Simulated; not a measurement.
# SiSeF2: what a guessed cell relaxes into, part 3 of 4

The task: take a trial cell of SiSeF2 to zero force and stress.

DFT PBE, scalar-relativistic, plane waves, PAW. Earlier steps stand in the parts before.

### 5 Spin check on a coarse mesh

Input file input.yaml:

```yaml
crystal:
  lattice:
    - [2.8305270024, 0.0, 0.0]
    - [-1.4152635012, 2.4513082901, 0.0]
    - [0.0, 0.0, 9.9491921323]
  atoms:
    - { symbol: Si, position: [0.0, 0.0, 0.0] }
    - { symbol: Se, position: [0.0, 0.0, 0.5] }
    - { symbol: F, position: [0.6666666667, 0.3333333333, 0.1455846065], spin: 1.0 }
    - { symbol: F, position: [0.6666666667, 0.3333333333, 0.8544153935], spin: 1.0 }
basis:
  ecutwfc: 420
kpoints:
  mp_grid: { grid: [6, 6, 2] }
hamiltonian:
  xc: pbe
scf:
  occupations: { method: gaussian, width: 0.1 }
  lower_state_search: "off"
output:
  forces: true
  stress: true
  eigenvalues: true
  populations: true
magnetization:
  spin_polarized: true
```

Started as:

```console
$ dft run input.yaml --threads 1 --pin off --max-ram 2560MiB --backend cpu --events-out ev --progress --plain --runs-dir out
```

The log of the run, cut to the lines that bear on the results:

```text
[...]
SCF converged after 25 iterations
Magnetization: 0.3237 μB (17.1618 up, 16.8382 down)
Absolute magnetization: 0.3475 μB (∫|ρ↑−ρ↓|, with the PAW one-centre terms)
Spin contamination: 0.0164 ħ² per cell (⟨S²⟩ above its minimum at these occupations)
[...]
       -0.000000      -0.160635       0.000000
        0.000000       0.000000       0.453137
  P = ⅓ Tr σ = 0.0440 GPa (0.440 kbar)
--- Band table (eV; the first three rows and the last of 28) ---
[... band rows left out ...]
[...]
--- Löwdin populations: 4 sites ---
  site symbol       q [e]    m [muB]
     0     Si      3.0494    -0.0035
     1     Se     15.8986     0.3292
     2      F      7.4221    -0.0007
     3      F      7.4221    -0.0007
  spilling = 0.006112 (of n_electrons = 34.000000)
```

It took 12 s on 1 thread of Intel Xeon at 2.70GHz, shared host; peak memory 0.37 GiB.

Site by site:

| atom | moment in the atom's sphere (μB) | Löwdin electrons |
| --- | --- | --- |
| Si1 | 0.00 | 3.05 |
| Se2 | 0.23 | 15.90 |
| F3 | 0.00 | 7.42 |
| F4 | 0.00 | 7.42 |

The Löwdin counts miss 0.21 of the 34 electrons, which the atomic orbitals do not span, so they are no charges.

The same cell is solved with trial moments on F. The largest site moment that stays is 0.23 μB and the cell's total 0.32 μB. The workflow keeps spin only above 0.25 μB on a site, so the next run goes without spin, although a moment survived, so a magnetic state may lie a little lower.

[end of part 3 of 4]
